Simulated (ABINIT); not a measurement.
CuO2:

```
Cu O
1.0
     1.41261   -5.21075    0.00000
     1.41261    5.21075    0.00000
     0.00000    0.00000    4.34342
Cu O
2 4
Direct
  0.16725 0.83275 0.75000
  0.83275 0.16725 0.25000
  0.78897 0.21103 0.75000
  0.21103 0.78897 0.25000
  0.55149 0.44851 0.75000
  0.44851 0.55149 0.25000
```

The cell comes from a database or a generator and needn't be the stable form of this composition.

* Program: ABINIT 10.8.3 (patched build)
* Task: single point
* Functional: PBEsol
* Potentials or basis: JTH PAW PBE v2.0
* Cutoff: 707 eV
* k mesh: 10 × 10 × 6
* Occupations: fermi-dirac, width 0.05 eV
* Spin: no spin polarisation

On this cell: pressure -8.3 GPa; largest force 0.442 eV/Å; band gap on the k mesh none (metal or under the smearing width).

The same run follows on a disturbed copy (atoms moved at random, drawn with an rms of 0.05 Å):

```
Cu O
1.0
     1.41261   -5.21075    0.00000
     1.41261    5.21075    0.00000
     0.00000    0.00000    4.34342
Cu O
2 4
Direct
  0.15974 0.81686 0.75384
  0.83354 0.16394 0.25433
  0.81198 0.22952 0.75555
  0.19162 0.77231 0.26271
  0.53789 0.42786 0.75115
  0.44401 0.55108 0.25154
```

**Question.** What changes?

**Answer.** The energy (extrapolated to zero smearing) moves by +13.4 meV/atom; pressure -7.1 GPa; largest force 0.972 eV/Å; band gap on the k mesh none (metal or under the smearing width).

Forces in eV/Å, atoms in the order of the input:
```
Cu   0.790  0.545 -0.021
Cu  -0.429  0.866  0.054
O   -0.962  0.058  0.124
O    0.452 -0.796 -0.211
O    0.065 -0.382  0.067
O    0.084 -0.291 -0.013
```

Stress tensor (GPa, compression positive):
```
-8.23  3.43 -0.01
 3.43 -6.11 -0.17
-0.01 -0.17 -6.86
```

Caveats: the PAW data sets were made with another functional, which shifts forces and pressure a little; the run has no spin polarisation; semilocal functionals often make such compounds metallic where correlation or magnetic order opens a gap, which also shifts bond lengths.

Of two timed runs behind this (PBEsol single point; inputs of 6 atoms), the shorter took 4.5 min of wall time and the longer 16 min, on 4 MPI ranks of Arm Neoverse V2. Launch command: `mpirun --bind-to none -np 4 abinit run.abi > log 2>&1`. The hosts were shared with other jobs.
